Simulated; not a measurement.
# YZr3: further runs on a relaxed guess, part 2 of 3

This session takes a relaxed cell of YZr3 and sets out to see whether it has a gap, which orbitals make up the states near it and how charge is shared, tighten the relaxation, compute its phonons and repeat the electronic structure at other levels of theory.

DFT PBE, scalar-relativistic, plane waves, PAW.

### 5 A stricter relaxation, on the response runs' mesh and smearing

input.yaml reads:

```yaml
crystal:
  lattice:
    - [3.2124719328, 0.0, 0.0]
    - [0.0, 3.2124719328, 0.0]
    - [0.0, 0.0, 9.7986631188]
  atoms:
    - { symbol: "Y", position: [0.0, 0.0, 0.0] }
    - { symbol: Zr, position: [0.5, 0.5, 0.7264849016] }
    - { symbol: Zr, position: [0.0, 0.0, 0.5] }
    - { symbol: Zr, position: [0.5, 0.5, 0.2735150984] }
basis:
  ecutwfc: 420
kpoints:
  mp_grid: { grid: [14, 14, 6] }
hamiltonian:
  xc: pbe
scf:
  occupations: { method: fermi_dirac, width: 0.15 }
output:
  forces: true
  stress: true
  eigenvalues: true
  write_density: true
  write_potential: true
  elf: true
  volumetric_format: npy
relax:
  adjacent_minimum: "off"
  f_tol: 0.001
  max_steps: 60
  cell: { stress_tol: 0.01 }
```

On the command line:

```bash
> dft run input.yaml --threads 1 --pin off --max-ram 2560MiB --backend cpu --events-out ev --progress --plain --runs-dir out
```

Log:

```text
Warning: RAYON_NUM_THREADS=1 ignored (pool sized by the plan → 1); use --threads N
band count auto-derived: 30 (N_el = 47.0; filled up to band 24; 29 by the electrons, moments and atoms)
Engine: dft, aarch64-unknown-linux-gnu
Pseudopotentials: kind: paw
Pseudopotential: Y, paw, valence charge 11, recommended cutoff 420 eV (normal), Y.paw
Pseudopotential: Zr, paw, valence charge 12, recommended cutoff 420 eV (normal), Zr.paw
Functional definition: PBE
  parameter kappa = 0.804
  parameter beta = 0.06672455060314922
  exchange = pbe_x(kappa = kappa, mu = beta*pi^2/3)
  correlation = pbe_c(beta = beta)
Crystal: 4 atoms, lattice volume = 101.122 Å³
Basis set: ecut = 420 eV, 1985 PW (Γ), exchange–correlation on 48×48×144 points (8 copies of the dense FFT grid, shifted against one another)
Bands: 30, of which v1, the nominal top of the filled ones, is band 24 counted from 1 (23 counted from 0)
Symmetry: 16 space group operations
Space group: P4/mmm (ITA 123), of the structure as read, at distance tolerance 4.7e-5 Å
k-points: 144 of 1176
Non-local potential: Y, projectors of the file, l = 0: 3, l = 1: 2, l = 2: 2, l = 3: 1
Non-local potential: Zr, projectors of the file, l = 0: 3, l = 1: 2, l = 2: 2, l = 3: 2
PAW form: soft (Blöchl's): semilocal exchange-correlation on the pseudo side does not see the compensation charge
PAW one-centre angular grid: Y, 590 points (default); XC on 64 Gauss nodes
PAW one-centre angular grid: Zr, 590 points (default); XC on 64 Gauss nodes
Initial density: superposition of atomic densities (neutral atoms: chi_scale 0, normalization atom), corrected by the library's trained network
Initial wavefunctions: pseudopotential atomic-orbital guess
Functional: x = pbe(κ = 0.804, μ = 0.2195149727645171), c = pbe(β = 0.06672455060314922)
SCF iter   1: F=—  HF=-16400.037255 eV  |F-HF|=—  |Δ(HF+E_count)|=         —  Δρ=3.85e-3  dr2=1.97e-1  ethr=1.77e-3  ⟨swp⟩=4.9  Hψ=33422  notcnv=0  defer=2
automatic band count: the SCF goes on with 36 bands, as 30 were too few: the levels above may hold too much charge
preconditioner: auto → Kerker (q_TF=auto, 2.401 Å⁻¹)  [metal: Δε(μ)=0.006 eV  Ē_g=3.934 eV  σ=0.150 eV  W_gap=0.01  n_scr=26 (ndim 8)  ℏωp=14.3 eV  f_vac=0.000  D(μ)=6.02/eV (n_scr^D=66)]
SCF iter   2: F=—  HF=-16400.029759 eV  |F-HF|=—  |Δ(HF+E_count)|=   7.50e-3  Δρ=2.02e-3  dr2=4.39e-2  ethr=4.18e-4  ⟨swp⟩=1.0  Hψ=6336  notcnv=0  defer=2
SCF iter   3: F=—  HF=-16400.028371 eV  |F-HF|=—  |Δ(HF+E_count)|=   1.39e-3  Δρ=4.46e-4  dr2=2.21e-4  ethr=9.35e-5  ⟨swp⟩=1.0  Hψ=5168  notcnv=0  defer=2
SCF iter   4: F=—  HF=-16400.028387 eV  |F-HF|=—  |Δ(HF+E_count)|=   1.64e-5  Δρ=1.31e-4  dr2=3.88e-5  ethr=4.71e-7  ⟨swp⟩=2.5  Hψ=7633  notcnv=0  defer=2
SCF iter   5: F=—  HF=-16400.028396 eV  |F-HF|=—  |Δ(HF+E_count)|=   8.27e-6  Δρ=3.74e-5  dr2=1.11e-6  ethr=8.26e-8  ⟨swp⟩=1.0  Hψ=5173  notcnv=0  defer=2
SCF iter   6: F=-16400.028396 eV  HF=-16400.028396 eV  |F-HF|=1.78e-8  |Δ(HF+E_count)|=   5.19e-8  Δρ=4.66e-6  dr2=3.64e-8  ethr=2.13e-10  ⟨swp⟩=9.3  Hψ=32610  notcnv=0
SCF 1 converged in 6 iterations: F = -16400.028396 eV  dr2 = 3.64e-8
relax step   1: F+E_penalty+E_count = -16400.02839559 eV  Δ(F+E_penalty+E_count) = +0.000e0 eV  max|allowed force component| = 7.465e-2 eV/Å  Δτ_max = 0.0000 Å  P = +0.312 GPa  Ω = 101.122 Å³  (6 SCF iters, dr2 threshold 1.00e-7 eV, accepted)
Crystal: 4 atoms, lattice volume = 101.856 Å³
Basis set: ecut = 420 eV, 2033 PW (Γ), exchange–correlation on 48×48×144 points (8 copies of the dense FFT grid, shifted against one another)
Bands: 36, of which v1, the nominal top of the filled ones, is band 24 counted from 1 (23 counted from 0)
Initial density: handed on by an earlier stage of this run
Initial wavefunctions: those handed on with the density
iter 1 solved again at ethr=1.96e-4 eV; its pass at ethr=3.10e-3 eV (dr2=9.22e-2 eV) is discarded
SCF iter   1: F=—  HF=-16400.035813 eV  |F-HF|=—  |Δ(HF+E_count)|=         —  Δρ=2.54e-3  dr2=9.15e-2  ethr=1.96e-4  ⟨swp⟩=1.0  Hψ=21466  notcnv=0
preconditioner: auto → Kerker (q_TF=auto, 2.398 Å⁻¹)  [metal: Δε(μ)=0.007 eV  Ē_g=3.894 eV  σ=0.150 eV  W_gap=0.01  n_scr=26 (ndim 8)  ℏωp=14.2 eV  f_vac=0.000  D(μ)=6.22/eV (n_scr^D=66)]
SCF iter   2: F=—  HF=-16400.032692 eV  |F-HF|=—  |Δ(HF+E_count)|=   3.12e-3  Δρ=1.18e-3  dr2=1.82e-2  ethr=1.95e-4  ⟨swp⟩=1.0  Hψ=5184  notcnv=0
SCF iter   3: F=—  HF=-16400.031872 eV  |F-HF|=—  |Δ(HF+E_count)|=   8.20e-4  Δρ=2.08e-4  dr2=4.27e-5  ethr=3.87e-5  ⟨swp⟩=1.0  Hψ=5184  notcnv=0
SCF iter   4: F=—  HF=-16400.031882 eV  |F-HF|=—  |Δ(HF+E_count)|=   9.94e-6  Δρ=3.88e-5  dr2=2.26e-6  ethr=9.08e-8  ⟨swp⟩=2.1  Hψ=6449  notcnv=0
iter 5 did not close the SCF: its close was put off for the readings that it lacked (scf_convergence_deferred on its scf_iter line)
SCF iter   5: F=-16400.031881 eV  HF=-16400.031881 eV  |F-HF|=4.86e-8  |Δ(HF+E_count)|=   4.23e-7  Δρ=7.79e-6  dr2=9.27e-8  ethr=4.80e-9  ⟨swp⟩=2.3  Hψ=6684  notcnv=0
SCF iter   6: F=-16400.031881 eV  HF=-16400.031881 eV  |F-HF|=2.06e-9  |Δ(HF+E_count)|=   1.97e-8  Δρ=1.95e-6  dr2=5.21e-9  ethr=1.97e-10  ⟨swp⟩=5.7  Hψ=28818  notcnv=0
SCF 2 converged in 6 iterations: F = -16400.031881 eV  dr2 = 5.21e-9
relax step   2: F+E_penalty+E_count = -16400.03188146 eV  Δ(F+E_penalty+E_count) = -3.486e-3 eV  max|allowed force component| = 3.808e-2 eV/Å  Δτ_max = 0.0231 Å  P = -0.405 GPa  Ω = 101.856 Å³  energy of the carried Pulay correction = -5.828e-5 eV  (6 SCF iters, dr2 threshold 4.00e-7 eV, accepted)
Crystal: 4 atoms, lattice volume = 101.191 Å³
Basis set: ecut = 420 eV, 2025 PW (Γ), exchange–correlation on 48×48×144 points (8 copies of the dense FFT grid, shifted against one another)
iter 1 solved again at ethr=1.96e-6 eV; its pass at ethr=3.10e-3 eV (dr2=9.23e-4 eV) is discarded
SCF iter   1: F=—  HF=-16400.033794 eV  |F-HF|=—  |Δ(HF+E_count)|=         —  Δρ=4.15e-4  dr2=8.91e-4  ethr=1.96e-6  ⟨swp⟩=2.0  Hψ=23261  notcnv=0
preconditioner: auto → Kerker (q_TF=auto, 2.401 Å⁻¹)  [metal: Δε(μ)=0.010 eV  Ē_g=3.918 eV  σ=0.150 eV  W_gap=0.02  n_scr=26 (ndim 8)  ℏωp=14.3 eV  f_vac=0.000  D(μ)=6.21/eV (n_scr^D=66)]
SCF iter   2: F=—  HF=-16400.033765 eV  |F-HF|=—  |Δ(HF+E_count)|=   2.90e-5  Δρ=2.36e-4  dr2=1.95e-4  ethr=1.89e-6  ⟨swp⟩=1.0  Hψ=5184  notcnv=0
SCF iter   3: F=—  HF=-16400.033767 eV  |F-HF|=—  |Δ(HF+E_count)|=   1.91e-6  Δρ=5.09e-5  dr2=3.21e-6  ethr=4.14e-7  ⟨swp⟩=1.0  Hψ=5184  notcnv=0
iter 4 did not close the SCF: its close was put off for the readings that it lacked (scf_convergence_deferred on its scf_iter line)
SCF iter   4: F=-16400.033766 eV  HF=-16400.033766 eV  |F-HF|=1.90e-8  |Δ(HF+E_count)|=   2.61e-7  Δρ=5.95e-6  dr2=4.29e-8  ethr=6.83e-9  ⟨swp⟩=2.3  Hψ=7190  notcnv=0
iter 5 did not close the SCF: its close was put off for the readings that it lacked (scf_convergence_deferred on its scf_iter line)
SCF iter   5: F=-16400.033766 eV  HF=-16400.033766 eV  |F-HF|=1.08e-9  |Δ(HF+E_count)|=   6.64e-9  Δρ=1.49e-6  dr2=2.89e-9  ethr=9.12e-11  ⟨swp⟩=2.4  Hψ=8380  notcnv=0
SCF iter   6: F=-16400.033766 eV  HF=-16400.033766 eV  |F-HF|=4.37e-11  |Δ(HF+E_count)|=  2.55e-10  Δρ=3.31e-7  dr2=1.31e-10  ethr=6.15e-12  ⟨swp⟩=4.5  Hψ=23996  notcnv=0
the search or the solves at the SCF's close seem to have found levels that the self-consistency loop had missed (the run counts 1). By its estimate they hold under 1e-12 electrons; where the run keeps them, the occupations were computed again with them
SCF 3 converged in 6 iterations: F = -16400.033766 eV  dr2 = 1.31e-10
relax step   3: F+E_penalty+E_count = -16400.03376643 eV  Δ(F+E_penalty+E_count) = -1.885e-3 eV  max|allowed force component| = 2.982e-2 eV/Å  Δτ_max = 0.0039 Å  P = +0.049 GPa  Ω = 101.191 Å³  energy of the carried Pulay correction = -5.506e-6 eV  (6 SCF iters, dr2 threshold 4.00e-7 eV, accepted)
Crystal: 4 atoms, lattice volume = 101.281 Å³
Basis set: ecut = 420 eV, 2017 PW (Γ), exchange–correlation on 48×48×144 points (8 copies of the dense FFT grid, shifted against one another)
iter 1 solved again at ethr=2.46e-5 eV; its pass at ethr=3.10e-3 eV (dr2=1.16e-2 eV) is discarded
SCF iter   1: F=—  HF=-16400.034935 eV  |F-HF|=—  |Δ(HF+E_count)|=         —  Δρ=8.39e-4  dr2=1.17e-2  ethr=2.46e-5  ⟨swp⟩=2.7  Hψ=21698  notcnv=0
preconditioner: auto → Kerker (q_TF=auto, 2.401 Å⁻¹)  [metal: Δε(μ)=0.001 eV  Ē_g=3.917 eV  σ=0.150 eV  W_gap=0.00  n_scr=26 (ndim 8)  ℏωp=14.3 eV  f_vac=0.000  D(μ)=6.22/eV (n_scr^D=66)]
SCF iter   2: F=—  HF=-16400.034507 eV  |F-HF|=—  |Δ(HF+E_count)|=   4.28e-4  Δρ=3.78e-4  dr2=2.29e-3  ethr=2.46e-5  ⟨swp⟩=1.0  Hψ=5184  notcnv=0
SCF iter   3: F=—  HF=-16400.034400 eV  |F-HF|=—  |Δ(HF+E_count)|=   1.07e-4  Δρ=7.63e-5  dr2=7.69e-6  ethr=4.87e-6  ⟨swp⟩=1.0  Hψ=5184  notcnv=0
SCF iter   4: F=—  HF=-16400.034408 eV  |F-HF|=—  |Δ(HF+E_count)|=   8.21e-6  Δρ=1.38e-5  dr2=2.99e-7  ethr=1.64e-8  ⟨swp⟩=2.3  Hψ=7350  notcnv=0
iter 5 did not close the SCF: its close was put off for the readings that it lacked (scf_convergence_deferred on its scf_iter line)
SCF iter   5: F=-16400.034408 eV  HF=-16400.034408 eV  |F-HF|=6.65e-9  |Δ(HF+E_count)|=   3.07e-8  Δρ=2.82e-6  dr2=1.32e-8  ethr=6.36e-10  ⟨swp⟩=1.3  Hψ=5854  notcnv=0
SCF iter   6: F=-16400.034408 eV  HF=-16400.034408 eV  |F-HF|=1.42e-10  |Δ(HF+E_count)|=   1.24e-9  Δρ=6.12e-7  dr2=4.54e-10  ethr=2.81e-11  ⟨swp⟩=5.1  Hψ=26249  notcnv=0
SCF 4 converged in 6 iterations: F = -16400.034408 eV  dr2 = 4.54e-10
relax step   4: F+E_penalty+E_count = -16400.03440839 eV  Δ(F+E_penalty+E_count) = -6.420e-4 eV  max|allowed force component| = 6.190e-4 eV/Å  Δτ_max = 0.0059 Å  P = +0.038 GPa  Ω = 101.281 Å³  energy of the carried Pulay correction = -1.270e-5 eV  (6 SCF iters, dr2 threshold 5.56e-8 eV, accepted)
Crystal: 4 atoms, lattice volume = 101.331 Å³
iter 1 solved again at ethr=3.19e-8 eV; its pass at ethr=3.10e-3 eV (dr2=1.50e-5 eV) is discarded
SCF iter   1: F=—  HF=-16400.034428 eV  |F-HF|=—  |Δ(HF+E_count)|=         —  Δρ=7.12e-5  dr2=1.10e-5  ethr=3.19e-8  ⟨swp⟩=3.2  Hψ=24106  notcnv=0
preconditioner: auto → Kerker (q_TF=auto, 2.400 Å⁻¹)  [metal: Δε(μ)=0.003 eV  Ē_g=3.914 eV  σ=0.150 eV  W_gap=0.01  n_scr=26 (ndim 8)  ℏωp=14.3 eV  f_vac=0.000  D(μ)=6.24/eV (n_scr^D=66)]
SCF iter   2: F=—  HF=-16400.034435 eV  |F-HF|=—  |Δ(HF+E_count)|=   7.17e-6  Δρ=4.55e-5  dr2=3.38e-6  ethr=2.35e-8  ⟨swp⟩=1.0  Hψ=5184  notcnv=0
SCF iter   3: F=—  HF=-16400.034435 eV  |F-HF|=—  |Δ(HF+E_count)|=   8.93e-8  Δρ=7.56e-6  dr2=7.66e-8  ethr=7.19e-9  ⟨swp⟩=1.0  Hψ=5190  notcnv=0
iter 4 did not close the SCF: its close was put off for the readings that it lacked (scf_convergence_deferred on its scf_iter line)
SCF iter   4: F=-16400.034435 eV  HF=-16400.034435 eV  |F-HF|=3.02e-10  |Δ(HF+E_count)|=  6.84e-10  Δρ=1.07e-6  dr2=1.26e-9  ethr=1.63e-10  ⟨swp⟩=2.0  Hψ=6316  notcnv=0
iter 5 did not close the SCF: its close was put off for the readings that it lacked (scf_convergence_deferred on its scf_iter line)
SCF iter   5: F=-16400.034435 eV  HF=-16400.034435 eV  |F-HF|=2.55e-11  |Δ(HF+E_count)|=  2.18e-11  Δρ=2.02e-7  dr2=6.07e-11  ethr=2.69e-12  ⟨swp⟩=2.1  Hψ=7919  notcnv=0
SCF iter   6: F=-16400.034435 eV  HF=-16400.034435 eV  |F-HF|=3.64e-12  |Δ(HF+E_count)|=    0.00e0  Δρ=4.05e-8  dr2=2.37e-12  ethr=1.00e-12  ⟨swp⟩=4.0  Hψ=19986  notcnv=0
SCF 5 converged in 6 iterations: F = -16400.034435 eV  dr2 = 2.37e-12
relax step   5: F+E_penalty+E_count = -16400.03443462 eV  Δ(F+E_penalty+E_count) = -2.624e-5 eV  max|allowed force component| = 9.719e-5 eV/Å  Δτ_max = 0.0003 Å  P = +0.000 GPa  Ω = 101.331 Å³  energy of the carried Pulay correction = -1.669e-5 eV  (6 SCF iters, dr2 threshold 7.80e-9 eV, accepted)
Initial wavefunctions: pseudopotential atomic-orbital guess (no wavefunctions were taken with the density)
iter 1 solved again at ethr=1.41e-7 eV; its pass at ethr=3.10e-3 eV (dr2=6.62e-5 eV) is discarded
SCF iter   1: F=—  HF=-16400.034458 eV  |F-HF|=—  |Δ(HF+E_count)|=         —  Δρ=2.24e-5  dr2=4.52e-8  ethr=1.41e-7  ⟨swp⟩=3.1  Hψ=31531  notcnv=0
SCF iter   2: F=—  HF=-16400.034466 eV  |F-HF|=—  |Δ(HF+E_count)|=   8.02e-6  Δρ=1.15e-5  dr2=1.06e-8  ethr=9.63e-11  ⟨swp⟩=2.1  Hψ=7987  notcnv=0
SCF iter   3: F=—  HF=-16400.034466 eV  |F-HF|=—  |Δ(HF+E_count)|=   1.60e-7  Δρ=1.38e-6  dr2=6.40e-10  ethr=2.26e-11  ⟨swp⟩=2.4  Hψ=8516  notcnv=0
SCF iter   4: F=—  HF=-16400.034466 eV  |F-HF|=—  |Δ(HF+E_count)|=   1.86e-9  Δρ=1.76e-7  dr2=1.00e-10  ethr=1.36e-12  ⟨swp⟩=1.2  Hψ=5710  notcnv=0
iter 5 did not close the SCF: its close was put off for the readings that it lacked (scf_convergence_deferred on its scf_iter line)
SCF iter   5: F=-16400.034466 eV  HF=-16400.034466 eV  |F-HF|=0.00e0  |Δ(HF+E_count)|=    0.00e0  Δρ=2.05e-8  dr2=1.39e-12  ethr=1.00e-12  ⟨swp⟩=1.0  Hψ=5184  notcnv=0
iter 6 did not close the SCF: its close was put off for the readings that it lacked (scf_convergence_deferred on its scf_iter line)
SCF iter   6: F=-16400.034466 eV  HF=-16400.034466 eV  |F-HF|=0.00e0  |Δ(HF+E_count)|=    0.00e0  Δρ=2.65e-9  dr2=7.34e-15  ethr=1.00e-12  ⟨swp⟩=1.0  Hψ=5184  notcnv=0
iter 7 did not close the SCF: its close was put off for the readings that it lacked (scf_convergence_deferred on its scf_iter line)
SCF iter   7: F=-16400.034466 eV  HF=-16400.034466 eV  |F-HF|=3.64e-12  |Δ(HF+E_count)|=    0.00e0  Δρ=6.62e-10  dr2=2.70e-15  ethr=1.00e-12  ⟨swp⟩=1.0  Hψ=5184  notcnv=0
iter 8 did not close the SCF: its close was put off for the readings that it lacked (scf_convergence_deferred on its scf_iter line)
SCF iter   8: F=-16400.034466 eV  HF=-16400.034466 eV  |F-HF|=3.64e-12  |Δ(HF+E_count)|=  3.64e-12  Δρ=1.66e-10  dr2=1.31e-16  ethr=1.00e-12  ⟨swp⟩=1.0  Hψ=5184  notcnv=0
SCF iter   9: F=-16400.034466 eV  HF=-16400.034466 eV  |F-HF|=0.00e0  |Δ(HF+E_count)|=  3.64e-12  Δρ=3.24e-11  dr2=6.41e-18  ethr=1.00e-12  ⟨swp⟩=2.0  Hψ=11697  notcnv=0
SCF 6 converged in 9 iterations: F = -16400.034466 eV  dr2 = 6.41e-18
relax step   6: F+E_penalty+E_count = -16400.03446608 eV  Δ(F+E_penalty+E_count) = -3.145e-5 eV  max|allowed force component| = 1.255e-4 eV/Å  Δτ_max = 0.0000 Å  P = +0.001 GPa  Ω = 101.331 Å³  stress off target by 4.70e-3 GPa  SCF on the basis re-selected at this cell (its energy is not comparable with the rows above)  (9 SCF iters)
basis re-selected at this cell: Δ(F+E_penalty+E_count) = -3.145e-5 eV, ΔP = +0.000 GPa vs the last step (what re-selecting the basis moved, of the pressure what is left beyond the Pulay correction that the steps carried, after the strain that the cell walked since its last selection, with what the two solves' SCF thresholds leave and, on support functions, any second-order correction that the steps lacked; it is no measure of the basis error at this ecutwfc). This SCF's stress stands 4.70e-3 GPa from its target on what of the cell is left free (relax.cell.stress_tol is 1.00e-2 GPa) and its largest allowed force component is 1.26e-4 eV/Å (relax.f_tol is 1.00e-3 eV/Å): within both
SCF converged after 9 iterations
Free energy (F): -16400.034466 eV
Harris-Foulkes:  -16400.034466 eV  (|F-HF|=0.00e0)
Internal energy: -16399.580045 eV  (E = F + TS)
E sigma→0 (E₀):  -16399.807256 eV
Entropy (-TS):   -0.454421 eV (-113.605 meV/atom)
Fermi energy:    12.623662 eV
--- Per-component energies (eV) ---
  E_band       = -420.647674
  E_kinetic    = 1302.775750
  E_local      = -2642.023560  (includes V_loc(G=0)·N_el)
  E_nonlocal   = 292.318513
  E_hartree    = 845.835288
  E_xc         = -657.100838
  E_vxc        = -770.262376  (∫ρ·V_xc dr)
  E_paw        = -11687.874370  (= ΣΔE_a)
  E_vpaw       = -295.126652  (= ΣTr[D̂ρ^β])
  E_aug_tail   = 0.000077  (compensation charges beyond the density's cutoff)
  E_ewald      = -3853.510904
  E_smearing   = -0.454421  (= −TS)
  E_closure    = 0.000000  (closes the sum)
  Σ components = -16400.034466   (vs F -16400.034466, Δ=0.00e0)
--- Forces (eV/Å), atoms counted from 1 ---
  atom   1  Y      0.00000000     0.00000000     0.00000000
  atom   2  Zr     0.00000000     0.00000000    -0.00012552
  atom   3  Zr     0.00000000     0.00000000     0.00000000
  atom   4  Zr     0.00000000     0.00000000     0.00012552
  max |Σ_I F_I| component: 2.47e-31 eV/Å
--- Stress (GPa, compression-positive) ---
        0.003362       0.000000       0.000000
        0.000000       0.003362       0.000000
        0.000000       0.000000      -0.004697
  P = ⅓ Tr σ = 0.0007 GPa (0.007 kbar)
--- Band table (eV; the first three rows and the last of 144) ---
  k-point 0: bands = ["-36.1369", "-36.0979", "-35.9648", "-29.6869", "-14.4338", "-14.1670", "-14.0040", "-14.0040", "-13.9004", "-13.9004", "-13.7879", "-13.7209", "-13.7209", "-9.6831", "-9.3819", "-9.3819", "7.3052", "9.2302", "9.3233", "9.9519", "10.6566", "11.7745", "12.3350", "13.3237", "13.6013", "13.7757", "13.7757", "13.9555", "15.0985", "15.0985", "15.3324", "15.8387", "15.9245", "15.9245", "15.9362", "16.6357"]
  k-point 1: bands = ["-36.1369", "-36.0979", "-35.9648", "-29.6869", "-14.4329", "-14.1689", "-14.0039", "-14.0039", "-13.9005", "-13.9005", "-13.7868", "-13.7209", "-13.7209", "-9.6832", "-9.3819", "-9.3819", "7.3680", "8.8014", "9.6610", "9.9978", "10.6708", "11.6715", "12.4827", "13.2848", "13.5353", "13.7980", "13.7980", "14.1290", "14.9549", "14.9549", "15.2027", "15.7642", "15.9394", "16.1448", "16.1448", "16.6235"]
  k-point 2: bands = ["-36.1368", "-36.0980", "-35.9648", "-29.6869", "-14.4310", "-14.1728", "-14.0037", "-14.0037", "-13.9008", "-13.9008", "-13.7848", "-13.7208", "-13.7208", "-9.6834", "-9.3819", "-9.3819", "7.5459", "8.3483", "9.8309", "10.1326", "10.7028", "11.5222", "12.7689", "13.2945", "13.3523", "13.8499", "13.8499", "14.4566", "14.7425", "14.7425", "14.9341", "15.5657", "15.9462", "16.5886", "16.5886", "16.5998"]
  k-point 143: bands = ["-36.0181", "-36.0178", "-35.9228", "-29.5427", "-14.4843", "-14.4843", "-14.3017", "-14.3017", "-14.0644", "-14.0544", "-14.0414", "-14.0414", "-13.9645", "-10.0192", "-10.0192", "-9.5123", "10.1520", "10.2315", "10.6474", "10.7319", "10.9578", "10.9578", "11.4990", "11.4990", "14.1474", "14.1474", "14.3266", "14.3266", "15.9193", "16.1151", "16.5063", "16.7414", "18.0140", "18.0187", "18.0705", "19.0711"]
--- Relaxed structure (5 steps of the walk, 5 accepted, 1 SCFs on fresh bases) ---
  F+E_penalty+E_count = -16400.03446608 eV   max|allowed force component| = 1.255e-4 eV/Å   (the final SCF, on the basis selected at the relaxed cell)
  cell:  # Å, volume = 101.3315 Å³
    - [3.2450465967104085, 2.4899995165067116e-34, 0.0]
    - [1.1619997743697987e-34, 3.2450465967104085, 0.0]
    - [0.0, 0.0, 9.622823542131128]
  atoms:
    - { symbol: Y, position: [3.746978153962792e-36, -4.917908827076164e-36, 1.7703675031428687e-19] }
    - { symbol: Zr, position: [0.5, 0.5, 0.7286626079236095] }
    - { symbol: Zr, position: [-8.043058733543795e-87, -1.1709306731133723e-36, 0.5] }
    - { symbol: Zr, position: [0.5, 0.5, 0.2713373920763907] }
```

Wall time 2.3 min (1 thread of Arm Neoverse V2, shared host); peak memory 0.68 GiB.

Step by step:

```
step  E - E(step 1) (eV/cell)  largest force component (eV/Å)  pressure (GPa)  volume (Å³)
   1                   0.0000                          0.0747            0.31       101.12
   2                  -0.0035                          0.0381           -0.40       101.86
   3                  -0.0054                          0.0298            0.05       101.19
   4                  -0.0060                          0.0006            0.04       101.28
   5                  -0.0060                          0.0001            0.00       101.33
   6                  -0.0061                          0.0001            0.00       101.33
```

Step 1 is the start. Step 6 repeats the geometry before it on a plane-wave basis chosen anew for that cell, so its energy need not be comparable with the rows above.

|  | before | after | change |
| --- | --- | --- | --- |
| a (Å) | 3.212 | 3.245 | +1.0 % |
| b (Å) | 3.212 | 3.245 | +1.0 % |
| c (Å) | 9.799 | 9.623 | -1.8 % |
| volume (Å³/atom) | 25.28 | 25.33 | +0.2 % |
| shortest distance (Å) | 3.176 | 3.179 | +0.1 % |
| space group (0.01 Å) | P4/mmm | P4/mmm | same |

The run keeps the 16 symmetry operations of the start, so it could not have lowered the symmetry.

Density in a lattice plane of the grid's cell (edges 3.25 and 9.62 Å, at 1.000 of the third edge), which holds Y and Zr.

Ten even steps from ' ' (0.11 e/Å³) to '@' (4.03 e/Å³):
```
##++..      ..++
..              
                
                
                
                
                
....          ..
@@**..      ..**
##@@--      --@@
@@**..      ..**
....          ..
                
                
                
                
                
..              
##++..      ..++
##%%--      --%%
```
Columns run along the first of these edges and rows up along the second, over one cell in 8 and 20 even steps from the bottom left corner. Atoms in the plane (fractional): Y at (0.00, 0.00), Zr at (1.00, 0.50).

ELF in the same plane.

Ten even steps from ' ' (0.04) to '@' (0.84):
```
@@@@**......**@@
++--..::++::..--
  ..--++**++--..
**++++======++++
%%##==::::::==##
##**++==--==++**
::::==**##**==::
==--::++##++::--
%%@@++::==::++@@
  ####..::..####
%%@@++::==::++@@
==--::++##++::--
::::==**##**==::
##**++==--==++**
%%##==::::::==##
**++++======++++
  ..--++**++--..
++--..::++::..--
@@@@**......**@@
--@@%%..  ..%%@@
```
Columns run along the first of these edges and rows up along the second, over one cell in 8 and 20 even steps from the bottom left corner. Atoms in the plane (fractional): Y at (0.00, 0.00), Zr at (1.00, 0.50).

Both are smooth fields of the valence electrons: close to the nuclei they are not physical.

Outside the cores ELF peaks at 0.71 between the atoms, 2.2 Å from Y.

[end of part 2 of 3]
